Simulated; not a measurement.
## Molecular dynamics of KRe₄O₈F₁₂, charge +1

input.yaml

```yaml
crystal:
  lattice:
    - [14.246856, -2.740315, 0.0]
    - [14.246856, 2.740315, 0.0]
    - [-0.9151, 0.0, 5.488975]
  atoms:
    - { symbol: K, position: [0.490383, 0.509617, 0.5] }
    - { symbol: Re, position: [0.126542, 0.025991, 0.084199] }
    - { symbol: Re, position: [0.66396, 0.737595, 0.616465] }
    - { symbol: Re, position: [0.262405, 0.33604, 0.383535] }
    - { symbol: Re, position: [0.974009, 0.873458, 0.915801] }
    - { symbol: O, position: [0.30328, 0.859063, 0.826975] }
    - { symbol: O, position: [0.084895, 0.182852, 0.175437] }
    - { symbol: O, position: [0.814679, 0.501106, 0.693065] }
    - { symbol: O, position: [0.363369, 0.994904, 0.689931] }
    - { symbol: O, position: [0.005096, 0.636631, 0.310069] }
    - { symbol: O, position: [0.498894, 0.185321, 0.306935] }
    - { symbol: O, position: [0.817148, 0.915105, 0.824563] }
    - { symbol: O, position: [0.140937, 0.69672, 0.173025] }
    - { symbol: F, position: [0.816318, 0.28778, 0.90984] }
    - { symbol: F, position: [0.952447, 0.144118, 0.353974] }
    - { symbol: F, position: [0.412405, 0.744645, 0.288753] }
    - { symbol: F, position: [0.632571, 0.726208, 0.276085] }
    - { symbol: F, position: [0.750965, 0.743963, 0.895682] }
    - { symbol: F, position: [0.012603, 0.466313, 0.502875] }
    - { symbol: F, position: [0.533687, 0.987397, 0.497125] }
    - { symbol: F, position: [0.256037, 0.249035, 0.104318] }
    - { symbol: F, position: [0.273792, 0.367429, 0.723915] }
    - { symbol: F, position: [0.255355, 0.587595, 0.711247] }
    - { symbol: F, position: [0.855882, 0.047553, 0.646026] }
    - { symbol: F, position: [0.71222, 0.183682, 0.09016] }
total_charge: 1
basis:
  ecutwfc: 420.0
kpoints:
  mp_grid: { grid: [2, 2, 2] }
hamiltonian:
  xc: pbe
scf:
  occupations: { method: fermi_dirac, width: 0.05 }
  lower_state_search: "off"
md:
  timestep: 1
  n_steps: 30
  ensemble: nvt_langevin
  temperature: 1920.0
  initial_velocities: maxwell_boltzmann
  seed: 90046
  friction: 0.01
```

Command:

```bash
$ dft run input.yaml --threads 2 --pin off --max-ram 5120MiB --backend cpu --events-out ev --progress --plain --runs-dir out
```

It starts from an unrelaxed structure (largest force component 5.03 eV/Å).

Output, in part (one step line in 2):

```
md step     0: t =     0.00 fs  T =  1843.2 K  F+E_penalty+E_count = -59250.12876828 eV  E_kin = 5.956301 eV  (17 SCF iters)
md step     2: t =     2.00 fs  T =  1747.8 K  F+E_penalty+E_count = -59249.89290018 eV  E_kin = 5.647964 eV  (12 SCF iters)
md step     4: t =     4.00 fs  T =  1612.3 K  F+E_penalty+E_count = -59249.70710526 eV  E_kin = 5.210112 eV  (12 SCF iters)
md step     6: t =     6.00 fs  T =  1378.2 K  F+E_penalty+E_count = -59249.65961245 eV  E_kin = 4.453760 eV  (9 SCF iters)
md step     8: t =     8.00 fs  T =  1373.5 K  F+E_penalty+E_count = -59249.78067385 eV  E_kin = 4.438495 eV  (9 SCF iters)
md step    10: t =    10.00 fs  T =  1503.1 K  F+E_penalty+E_count = -59249.96975549 eV  E_kin = 4.857344 eV  (12 SCF iters)
md step    12: t =    12.00 fs  T =  1602.6 K  F+E_penalty+E_count = -59250.13699714 eV  E_kin = 5.178730 eV  (9 SCF iters)
md step    14: t =    14.00 fs  T =  1677.0 K  F+E_penalty+E_count = -59250.20584866 eV  E_kin = 5.419317 eV  (10 SCF iters)
md step    16: t =    16.00 fs  T =  1766.7 K  F+E_penalty+E_count = -59250.07644268 eV  E_kin = 5.708979 eV  (8 SCF iters)
md step    18: t =    18.00 fs  T =  1691.9 K  F+E_penalty+E_count = -59249.77222080 eV  E_kin = 5.467428 eV  (9 SCF iters)
md step    20: t =    20.00 fs  T =  1608.0 K  F+E_penalty+E_count = -59249.41614727 eV  E_kin = 5.196256 eV  (12 SCF iters)
md step    22: t =    22.00 fs  T =  1539.4 K  F+E_penalty+E_count = -59249.12136805 eV  E_kin = 4.974427 eV  (8 SCF iters)
md step    24: t =    24.00 fs  T =  1571.8 K  F+E_penalty+E_count = -59248.98833818 eV  E_kin = 5.079417 eV  (8 SCF iters)
md step    26: t =    26.00 fs  T =  1876.1 K  F+E_penalty+E_count = -59248.91792180 eV  E_kin = 6.062549 eV  (8 SCF iters)
md step    28: t =    28.00 fs  T =  1792.8 K  F+E_penalty+E_count = -59248.75817368 eV  E_kin = 5.793397 eV  (9 SCF iters)
md step    30: t =    30.00 fs  T =  1830.0 K  F+E_penalty+E_count = -59248.54549414 eV  E_kin = 5.913600 eV  (12 SCF iters)
```

The run went to its last step. The mean temperature of the second half is 12 % below the set value. A run of 0.03 ps of so small a system gives no equilibrium averages. Limits of this set-up: coarse k mesh, charged cell in a uniform background, uncorrected.

Mean squared displacements from the first frame to the last, about the centre of mass: K 0.03 Å², Re 0.03 Å², O 0.14 Å², F 0.12 Å².

Last frame:

```xyz
25
Lattice="14.2469 -2.7403 0.0000 14.2469 2.7403 0.0000 -0.9151 0.0000 5.4890" Properties=species:S:1:pos:R:3
K 13.658 0.080 2.651
Re 2.312 -0.378 0.521
Re 19.492 0.216 3.316
Re 8.263 0.234 2.042
Re 25.344 -0.233 5.089
O 15.194 1.333 4.704
O 3.968 0.002 0.442
O 18.298 -0.847 3.547
O 18.793 1.679 3.931
O 8.782 1.774 1.593
O 9.454 -0.789 1.593
O 23.802 0.369 4.473
O 11.976 1.450 0.921
F 15.131 -1.433 5.195
F 15.023 -2.118 1.331
F 15.870 1.211 1.887
F 19.055 0.569 1.435
F 20.579 0.139 4.775
F 6.223 1.323 2.756
F 21.285 1.057 2.693
F 6.992 -0.063 0.771
F 8.371 0.282 3.857
F 11.727 1.031 4.066
F 12.040 -2.204 3.677
F 12.640 -1.573 0.628
```

The run took 10 min on 2 threads of Intel(R) Xeon(R) Platinum 8488C (Sapphire Rapids), on a shared host, peak memory 1.4 GiB.
